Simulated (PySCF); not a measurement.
**SiBi: the SCF solver's settings**

The same problem is solved with other solver options, one edit a run.

The runs use PySCF 2.14.0; each script names its method and basis.

3 further runs of the same task are left out: 3 that didn't finish.

## 1. Starting geometry

SiBi: 2 atoms, charge 0, spin multiplicity 2.

Bond lengths: Si1–Bi2 2.575 Å.

## 2. Base script

The input, input.py:

```python
from pyscf import gto, dft

mol = gto.M(
    atom='Si 0 0 0; Bi 0 0 2.575',
    basis='def2-svp',
    ecp={'Bi': 'def2-svp'},
    charge=0,
    spin=1,
    verbose=4,
)
mf = dft.UKS(mol, xc='wb97x')
mf.kernel()
mf.dip_moment()
print('orbital energies (hartree):', [e[max(0, n-3):n+3].round(4) for e, n in zip(mf.mo_energy, mol.nelec)])
```

On the command line:

```sh
$ OMP_NUM_THREADS=1 python input.py
```

The log of this run is left out.

Base result: E(SCF) = -503.967165 Eh, ⟨S²⟩ = 0.769, μ = 0.17 D.

The bond length is a typed value, not an optimised one.

## 3. DIIS space 20

Edit 1 changes DIIS space: default → 20.

Changes to input.py since step 2:

```diff
@@ -11,2 +11,3 @@
 mf = dft.UKS(mol, xc='wb97x')
+mf.diis_space = 20
 mf.kernel()
```

On the command line:

```sh
$ OMP_NUM_THREADS=1 python input.py
```

Standard output:

```text
PySCF version 2.14.0

[INPUT] verbose = 4
[INPUT] num. atoms = 2
[INPUT] num. electrons = 37
[INPUT] charge = 0
[INPUT] spin (= nelec alpha-beta = 2S) = 1
[INPUT] symmetry False subgroup None
[INPUT] Mole.unit = angstrom
[INPUT] Symbol           X                Y                Z      unit          X                Y                Z       unit  Magmom
[INPUT]  1 Si     0.000000000000   0.000000000000   0.000000000000 AA    0.000000000000   0.000000000000   0.000000000000 Bohr   0.0
[INPUT]  2 Bi     0.000000000000   0.000000000000   2.575000000000 AA    0.000000000000   0.000000000000   4.866044770755 Bohr   0.0

nuclear repulsion = 66.1728395791223
number of shells = 18
number of NR pGTOs = 97
number of NR cGTOs = 44
basis = def2-svp
ecp = {'Bi': 'def2-svp'}

******** <class 'pyscf.dft.uks.UKS'> ********
method = UKS
initial guess = minao
damping factor = 0
level_shift factor = 0
DIIS = <class 'pyscf.scf.diis.CDIIS'>
diis_start_cycle = 1
diis_space = 20
diis_damp = 0
SCF conv_tol = 1e-09
SCF conv_tol_grad = None
SCF max_cycles = 50
direct_scf = True
direct_scf_tol = 1e-13
number electrons alpha = 19  beta = 18
XC library pyscf.dft.libxc version 7.0.0
    S. Lehtola, C. Steigemann, M. J.T. Oliveira, and M. A.L. Marques.,  SoftwareX 7, 1–5 (2018)
XC functionals = wb97x
    J.-D. Chai and M. Head-Gordon.,  J. Chem. Phys. 128, 084106 (2008)
radial grids:
    Treutler-Ahlrichs [JCP 102, 346 (1995); DOI:10.1063/1.469408] (M4) radial grids

becke partition: Becke, JCP 88, 2547 (1988); DOI:10.1063/1.454033
pruning grids: <function nwchem_prune>
grids dens level: 3
symmetrized grids: False
atomic radii adjust function: <function treutler_atomic_radii_adjust>
small_rho_cutoff = 0
Set gradient conv threshold to 3.16228e-05
tot grids = 42624
init E= -477.263335091331
[... the frontier-level lines of each cycle are left out ...]

cycle= 1 E= -502.149164878225  delta_E= -24.9  |g|= 1.37  |ddm|= 9.03
cycle= 2 E= -499.334209916101  delta_E= 2.81  |g|= 2.29  |ddm|= 5.32
cycle= 3 E= -503.930854317253  delta_E= -4.6  |g|= 0.227  |ddm|= 3.25
cycle= 4 E= -503.929506139258  delta_E= 0.00135  |g|= 0.188  |ddm|= 0.492
cycle= 5 E= -503.964801962909  delta_E= -0.0353  |g|= 0.037  |ddm|= 0.226
cycle= 6 E= -503.967083211162  delta_E= -0.00228  |g|= 0.0156  |ddm|= 0.103
cycle= 7 E= -503.967416851498  delta_E= -0.000334  |g|= 0.00887  |ddm|= 0.0329
cycle= 8 E= -503.967616500374  delta_E= -0.0002  |g|= 0.00372  |ddm|= 0.0298
cycle= 9 E= -503.967726207861  delta_E= -0.00011  |g|= 0.00364  |ddm|= 0.0178
cycle= 10 E= -503.967748411268  delta_E= -2.22e-05  |g|= 0.00368  |ddm|= 0.00347
cycle= 11 E= -503.967208708954  delta_E= 0.00054  |g|= 0.00152  |ddm|= 0.13
cycle= 12 E= -503.967166451315  delta_E= 4.23e-05  |g|= 0.000505  |ddm|= 0.0406
cycle= 13 E= -503.967164437818  delta_E= 2.01e-06  |g|= 0.000251  |ddm|= 0.0116
cycle= 14 E= -503.967164513857  delta_E= -7.6e-08  |g|= 2.57e-05  |ddm|= 0.000729
cycle= 15 E= -503.967164515706  delta_E= -1.85e-09  |g|= 1.43e-05  |ddm|= 0.000332
cycle= 16 E= -503.967164516071  delta_E= -3.65e-10  |g|= 9.76e-06  |ddm|= 0.000129
Extra cycle  E= -503.967164515966  delta_E= 1.05e-10  |g|= 1.48e-05  |ddm|= 3.84e-05
converged SCF energy = -503.967164515966  <S^2> = 0.76897934  2S+1 = 2.0188901
Dipole moment(X, Y, Z, Debye):  0.00000,  0.00000,  0.17243
orbital energies (hartree): [array([-0.34  , -0.2831, -0.2831, -0.0284, -0.0284,  0.0681]), array([-0.5051, -0.2772, -0.2772, -0.0988, -0.025 , -0.025 ])]
```

It took 4.8 s on 1 thread of Arm Neoverse V2, shared host.

Outcome: E(SCF) = -503.967165 Eh (no change), 16 cycles, ⟨S²⟩ = 0.769, μ = 0.17 D.

## 4. Damping 0.2

Edit 2 changes damping: none → 0.2.

Changes to input.py since step 2:

```diff
@@ -11,2 +11,4 @@
 mf = dft.UKS(mol, xc='wb97x')
+mf.damp = 0.2
+mf.diis_start_cycle = 8
 mf.kernel()
```

On the command line:

```sh
$ OMP_NUM_THREADS=1 python input.py
```

Standard output:

```text
[... 23 set-up lines left out, the same as in an earlier log ...]
damping factor = 0.2
[... 2 set-up lines left out, the same as in an earlier log ...]
diis_start_cycle = 8
diis_space = 8
[... 22 set-up lines left out, the same as in an earlier log ...]
init E= -477.263335091331
[... the frontier-level lines of each cycle are left out ...]

cycle= 1 E= -502.149164878225  delta_E= -24.9  |g|= 1.37  |ddm|= 9.03
cycle= 2 E= -501.371362378591  delta_E= 0.778  |g|= 1.52  |ddm|= 4.55
cycle= 3 E= -501.34670826427  delta_E= 0.0247  |g|= 1.37  |ddm|= 4.91
cycle= 4 E= -500.874315475375  delta_E= 0.472  |g|= 1.65  |ddm|= 5.08
cycle= 5 E= -500.876851621054  delta_E= -0.00254  |g|= 1.46  |ddm|= 5.88
cycle= 6 E= -500.587373608185  delta_E= 0.289  |g|= 1.74  |ddm|= 5.98
cycle= 7 E= -500.626041027465  delta_E= -0.0387  |g|=  1.5  |ddm|= 6.54
cycle= 8 E= -493.27130268378  delta_E= 7.35  |g|= 4.44  |ddm|= 9.18
cycle= 9 E= -498.040254630538  delta_E= -4.77  |g|=    2  |ddm|= 11.8
cycle= 10 E= -500.685667061546  delta_E= -2.65  |g|= 1.73  |ddm|= 9.88
cycle= 11 E= -503.914518686457  delta_E= -3.23  |g|= 0.209  |ddm|= 3.08
cycle= 12 E= -503.931251787208  delta_E= -0.0167  |g|= 0.188  |ddm|= 0.686
cycle= 13 E= -503.96519699026  delta_E= -0.0339  |g|= 0.0361  |ddm|= 0.23
cycle= 14 E= -503.966939049049  delta_E= -0.00174  |g|= 0.0147  |ddm|= 0.0937
cycle= 15 E= -503.967178066369  delta_E= -0.000239  |g|= 0.00316  |ddm|= 0.0292
cycle= 16 E= -503.967202075249  delta_E= -2.4e-05  |g|= 0.00127  |ddm|= 0.0123
cycle= 17 E= -503.967214203986  delta_E= -1.21e-05  |g|= 0.00112  |ddm|= 0.00702
cycle= 18 E= -503.967222947684  delta_E= -8.74e-06  |g|= 0.00118  |ddm|= 0.00447
cycle= 19 E= -503.967197849901  delta_E= 2.51e-05  |g|= 0.000973  |ddm|= 0.0138
cycle= 20 E= -503.967166221839  delta_E= 3.16e-05  |g|= 0.000335  |ddm|= 0.0335
cycle= 21 E= -503.967164512132  delta_E= 1.71e-06  |g|= 5.28e-05  |ddm|= 0.00996
cycle= 22 E= -503.967164515415  delta_E= -3.28e-09  |g|= 1.54e-05  |ddm|= 0.000526
cycle= 23 E= -503.967164516058  delta_E= -6.43e-10  |g|= 6.32e-06  |ddm|= 5.88e-05
Extra cycle  E= -503.967164516136  delta_E= -7.76e-11  |g|= 4.94e-06  |ddm|= 1.88e-05
converged SCF energy = -503.967164516136  <S^2> = 0.76897107  2S+1 = 2.0188819
Dipole moment(X, Y, Z, Debye):  0.00000, -0.00000,  0.17276
orbital energies (hartree): [array([-0.34  , -0.2831, -0.2831, -0.0284, -0.0284,  0.0681]), array([-0.5051, -0.2772, -0.2772, -0.0988, -0.025 , -0.025 ])]
```

Wall time 6.4 s (1 thread of Arm Neoverse V2, shared host).

This run: E(SCF) = -503.967165 Eh (no change), 23 cycles, ⟨S²⟩ = 0.769, μ = 0.17 D.

The script also starts DIIS later, which adds to the count of cycles.

## 5. Second-order solver on

Edit 3 changes second-order solver: off → on.

Changes to input.py since step 2:

```diff
@@ -11,2 +11,3 @@
 mf = dft.UKS(mol, xc='wb97x')
+mf = mf.newton()
 mf.kernel()
```

On the command line:

```sh
$ OMP_NUM_THREADS=1 python input.py
```

Standard output:

```text
[... 20 set-up lines left out, the same as in an earlier log ...]
******** <class 'pyscf.soscf.newton_ah.SecondOrderUKS'> ********
method = SecondOrderUKS
[... 26 set-up lines left out, the same as in an earlier log ...]
******** <class 'pyscf.dft.uks.UKS'> Newton solver flags ********
SCF tol = 1e-09
conv_tol_grad = None
max. SCF cycles = 50
[... 2 set-up lines left out, the same as in an earlier log ...]
max_cycle_inner = 12
max_stepsize = 0.05
ah_start_tol = 1e+09
ah_level_shift = 0
ah_conv_tol = 1e-12
ah_lindep = 1e-14
ah_start_cycle = 1
ah_max_cycle = 40
ah_grad_trust_region = 2.5
kf_interval = 4
kf_trust_region = 5
canonicalization = True
Set conv_tol_grad to 3.16228e-05
[... 1 set-up line left out, the same as in an earlier log ...]
[... the frontier-level lines of each cycle are left out ...]
[... 1 set-up line left out, the same as in an earlier log ...]
[... 1 set-up line left out, the same as in an earlier log ...]
Initial guess E= -502.149164878225  |g|= 1.3683
macro= 0  E= -503.478604895188  delta_E= -1.32944  |g|= 0.876304  3 KF 15 JK
macro= 1  E= -503.756616442432  delta_E= -0.278012  |g|= 0.233335  3 KF 17 JK
macro= 2  E= -503.923632364103  delta_E= -0.167016  |g|= 0.103151  3 KF 19 JK
macro= 3  E= -503.970377207629  delta_E= -0.0467448  |g|= 0.0270835  3 KF 11 JK
macro= 4  E= -503.971966432691  delta_E= -0.00158923  |g|= 0.00253276  3 KF 11 JK
macro= 5  E= -503.971969500226  delta_E= -3.06754e-06  |g|= 8.86939e-05  2 KF 10 JK
macro= 6  E= -503.971969500225  delta_E= 9.09495e-13  |g|= 8.93483e-06  1 KF 2 JK
Canonicalize SCF orbitals
macro X = 7  E=-503.971969500225  |g|= 8.93483e-06  total 19 KF 93 JK
converged SCF energy = -503.971969500225  <S^2> = 1.3695426  2S+1 = 2.545225
Dipole moment(X, Y, Z, Debye): -0.00000, -0.00000,  0.54692
orbital energies (hartree): [array([-0.338 , -0.2908, -0.2908, -0.0342, -0.0342,  0.0654]), array([-0.4788, -0.2898, -0.2898, -0.0958, -0.003 , -0.003 ])]
```

It took 18 s on 1 thread of Arm Neoverse V2, shared host.

Outcome: E(SCF) = -503.971970 Eh (-0.1308 eV from the base), 7 macro-iterations, ⟨S²⟩ = 1.370, μ = 0.55 D.

⟨S²⟩ = 1.37 against 0.75 for a pure state: the determinant is spin-contaminated.

## 6. Smearing width 0.001 hartree

Edit 4 changes smearing width: none → 0.001 hartree.

Changes to input.py since step 2:

```diff
@@ -1,2 +1,2 @@
-from pyscf import gto, dft
+from pyscf import gto, dft, scf
 
@@ -11,2 +11,3 @@
 mf = dft.UKS(mol, xc='wb97x')
+mf = scf.addons.smearing_(mf, sigma=0.001, method='fermi')
 mf.kernel()
```

On the command line:

```sh
$ OMP_NUM_THREADS=1 python input.py
```

Standard output:

```text
[... 20 set-up lines left out, the same as in an earlier log ...]
******** <class 'pyscf.scf.smearing.SmearingUKS'> ********
method = SmearingUKS
[... 28 set-up lines left out, the same as in an earlier log ...]
init E= -477.263335091331
    sigma = 0.001  Optimized mu = -0.677113539377  entropy = 1.38629436112
    Total E(T) = -502.088220771989  Free energy = -502.08960706635  E0 = -502.08891391917
cycle= 1 E= -502.088220771989  delta_E= -24.8  |g|= 2.22  |ddm|= 8.97
    sigma = 0.001  Optimized mu = -0.0713117035363  entropy = 1.38629436112
    Total E(T) = -499.264106576013  Free energy = -499.265492870374  E0 = -499.264799723194
cycle= 2 E= -499.264106576013  delta_E= 2.82  |g|= 4.04  |ddm|=  5.1
    sigma = 0.001  Optimized mu = -0.134077889647  entropy = 2.31192329711
    Total E(T) = -503.868912652804  Free energy = -503.871224576101  E0 = -503.870068614453
cycle= 3 E= -503.868912652804  delta_E= -4.6  |g|= 0.444  |ddm|= 2.93
    sigma = 0.001  Optimized mu = -0.233175043284  entropy = 2.24934057848
    Total E(T) = -503.890453567306  Free energy = -503.892702907885  E0 = -503.891578237595
cycle= 4 E= -503.890453567306  delta_E= -0.0215  |g|= 0.324  |ddm|= 0.398
    sigma = 0.001  Optimized mu = -0.229563377296  entropy = 2.24934057848
    Total E(T) = -503.910535928447  Free energy = -503.912785269026  E0 = -503.911660598737
cycle= 5 E= -503.910535928447  delta_E= -0.0201  |g|= 0.0339  |ddm|= 0.212
    sigma = 0.001  Optimized mu = -0.234640286132  entropy = 2.24934057847
    Total E(T) = -503.910811881456  Free energy = -503.913061222034  E0 = -503.911936551745
cycle= 6 E= -503.910811881456  delta_E= -0.000276  |g|= 0.0177  |ddm|= 0.0543
    sigma = 0.001  Optimized mu = -0.233106072174  entropy = 2.24934057783
    Total E(T) = -503.910858775089  Free energy = -503.913108115666  E0 = -503.911983445377
cycle= 7 E= -503.910858775089  delta_E= -4.69e-05  |g|= 0.00342  |ddm|= 0.0134
    sigma = 0.001  Optimized mu = -0.233216226273  entropy = 2.24933921581
    Total E(T) = -503.910861423897  Free energy = -503.913110763113  E0 = -503.911986093505
cycle= 8 E= -503.910861423897  delta_E= -2.65e-06  |g|= 0.000556  |ddm|= 0.00466
    sigma = 0.001  Optimized mu = -0.233216168877  entropy = 2.2468419068
    Total E(T) = -503.910964851853  Free energy = -503.91321169376  E0 = -503.912088272807
cycle= 9 E= -503.910964851853  delta_E= -0.000103  |g|= 0.00184  |ddm|= 0.0185
    sigma = 0.001  Optimized mu = -0.233219836915  entropy = 2.24929087329
    Total E(T) = -503.910863454655  Free energy = -503.913112745529  E0 = -503.911988100092
cycle= 10 E= -503.910863454655  delta_E= 0.000101  |g|= 0.00027  |ddm|= 0.0163
    sigma = 0.001  Optimized mu = -0.233213391645  entropy = 2.24436232424
    Total E(T) = -503.911048768569  Free energy = -503.913293130893  E0 = -503.912170949731
cycle= 11 E= -503.911048768569  delta_E= -0.000185  |g|= 0.00232  |ddm|= 0.0262
    sigma = 0.001  Optimized mu = -0.233215422767  entropy = 2.24919911784
    Total E(T) = -503.910866452196  Free energy = -503.913115651314  E0 = -503.911991051755
cycle= 12 E= -503.910866452196  delta_E= 0.000182  |g|= 0.000362  |ddm|= 0.0254
    sigma = 0.001  Optimized mu = -0.23321562177  entropy = 2.24930725544
    Total E(T) = -503.910862604546  Free energy = -503.913111911801  E0 = -503.911987258173
cycle= 13 E= -503.910862604546  delta_E= 3.85e-06  |g|= 0.000177  |ddm|= 0.00233
    sigma = 0.001  Optimized mu = -0.233217446072  entropy = 2.24933235159
    Total E(T) = -503.910861764954  Free energy = -503.913111097305  E0 = -503.911986431129
cycle= 14 E= -503.910861764954  delta_E= 8.4e-07  |g|= 9.77e-05  |ddm|= 0.00259
    sigma = 0.001  Optimized mu = -0.23321737267  entropy = 2.24933730327
    Total E(T) = -503.910861567346  Free energy = -503.913110904649  E0 = -503.911986235997
cycle= 15 E= -503.910861567346  delta_E= 1.98e-07  |g|= 6.19e-05  |ddm|= 0.000413
    sigma = 0.001  Optimized mu = -0.233217571927  entropy = 2.24928507905
    Total E(T) = -503.910863326234  Free energy = -503.913112611313  E0 = -503.911987968774
cycle= 16 E= -503.910863326234  delta_E= -1.76e-06  |g|= 0.000211  |ddm|= 0.00271
    sigma = 0.001  Optimized mu = -0.233217627753  entropy = 2.24934050568
    Total E(T) = -503.91086144113  Free energy = -503.913110781636  E0 = -503.911986111383
cycle= 17 E= -503.91086144113  delta_E= 1.89e-06  |g|= 8.35e-06  |ddm|= 0.00275
    sigma = 0.001  Optimized mu = -0.233217515295  entropy = 2.24934057092
    Total E(T) = -503.910861438968  Free energy = -503.913110779539  E0 = -503.911986109254
cycle= 18 E= -503.910861438968  delta_E= 2.16e-09  |g|= 3.13e-06  |ddm|= 0.000105
    sigma = 0.001  Optimized mu = -0.23321751659  entropy = 2.24934045028
    Total E(T) = -503.910861443956  Free energy = -503.913110784406  E0 = -503.911986114181
cycle= 19 E= -503.910861443956  delta_E= -4.99e-09  |g|= 1.29e-05  |ddm|= 0.000111
    sigma = 0.001  Optimized mu = -0.2332175433  entropy = 2.24934057707
    Total E(T) = -503.910861438716  Free energy = -503.913110779293  E0 = -503.911986109004
cycle= 20 E= -503.910861438716  delta_E= 5.24e-09  |g|= 1.23e-06  |ddm|= 0.000134
    sigma = 0.001  Optimized mu = -0.233217535572  entropy = 2.24934057689
    Total E(T) = -503.910861438725  Free energy = -503.913110779302  E0 = -503.911986109014
cycle= 21 E= -503.910861438725  delta_E= -9.32e-12  |g|= 1.43e-06  |ddm|= 3.56e-06
    sigma = 0.001  Optimized mu = -0.233217546487  entropy = 2.24933815444
    Total E(T) = -503.910861534895  Free energy = -503.91311087305  E0 = -503.911986203973
Extra cycle  E= -503.910861534895  delta_E= -9.62e-08  |g|= 5.62e-05  |ddm|= 0.000575
converged SCF energy = -503.910861534895  <S^2> = 4.8601123e-12  2S+1 = 1
Dipole moment(X, Y, Z, Debye): -0.00000, -0.00000,  0.35422
orbital energies (hartree): [array([-0.3061, -0.2343, -0.2343, -0.0193, -0.0193,  0.0797]), array([-0.5226, -0.3061, -0.2343, -0.2343, -0.0193, -0.0193])]
```

Run time: 5.9 s. Hardware: 1 thread of Arm Neoverse V2, shared host.

This run: E(SCF) = -503.910862 Eh, ⟨S²⟩ = 0.000, μ = 0.35 D.

Smearing with one chemical potential does not keep the typed spin. The energy is that at the smeared occupations, without the entropy term. Smearing with one chemical potential need not keep the typed spin, and ⟨S²⟩ has no meaning at fractional occupations. Both spins end with the same levels: the smearing has lost the typed open shell.

## 7. Side by side

| run | E(SCF) (hartree) | from base (eV) | cycles | gap, α spin (eV) | SCF dipole (D) |
| --- | --- | --- | --- | --- | --- |
| base | -503.967165 | 0 | 16 | 6.93 | 0.17 |
| DIIS space 20 | -503.967165 | 0.0000 | 16 | 6.93 | 0.17 |
| damping 0.2 | -503.967165 | 0.0000 | 23 | 6.93 | 0.17 |
| second-order solver on | -503.971970 | -0.1308 | 7 macro | 6.98 | 0.55 |
| smearing width 0.001 hartree | -503.910862 | not comparable | 21 | n/a | 0.35 |

Wall time on 1 thread of Arm Neoverse V2, shared host, start-up included: base 4.8 s; DIIS space 20 4.8 s; damping 0.2 6.4 s; second-order solver on 18 s; smearing width 0.001 hartree 5.9 s.

Distance from each run's final energy (log10 hartree) by cycle:

| run | cycle 1 | cycle 2 | cycle 3 | cycle 5 | cycle 8 | cycle 12 |
| --- | --- | --- | --- | --- | --- | --- |
| base | 0.3 | 0.7 | -1.4 | -2.6 | -3.3 | -5.9 |
| DIIS space 20 | 0.3 | 0.7 | -1.4 | -2.6 | -3.3 | -5.7 |
| damping 0.2 | 0.3 | 0.4 | 0.4 | 0.5 | 1.0 | -1.4 |
| second-order solver on | -0.3 | -0.7 | -1.3 | -5.5 | done | done |
| smearing width 0.001 hartree | 0.3 | 0.7 | -1.4 | -3.5 | -7.0 | -5.3 |

What this shows: The SCF energy stays the same, to the digits that matter, with DIIS space 20 or damping 0.2. With second-order solver on the SCF ends in another solution, 0.13 eV lower: the path to self-consistency decides the state here. The base needs 16 cycles and the run with damping 0.2 needs 23. The dearest run is “second-order solver on”, at 18 s against 4.8 s.
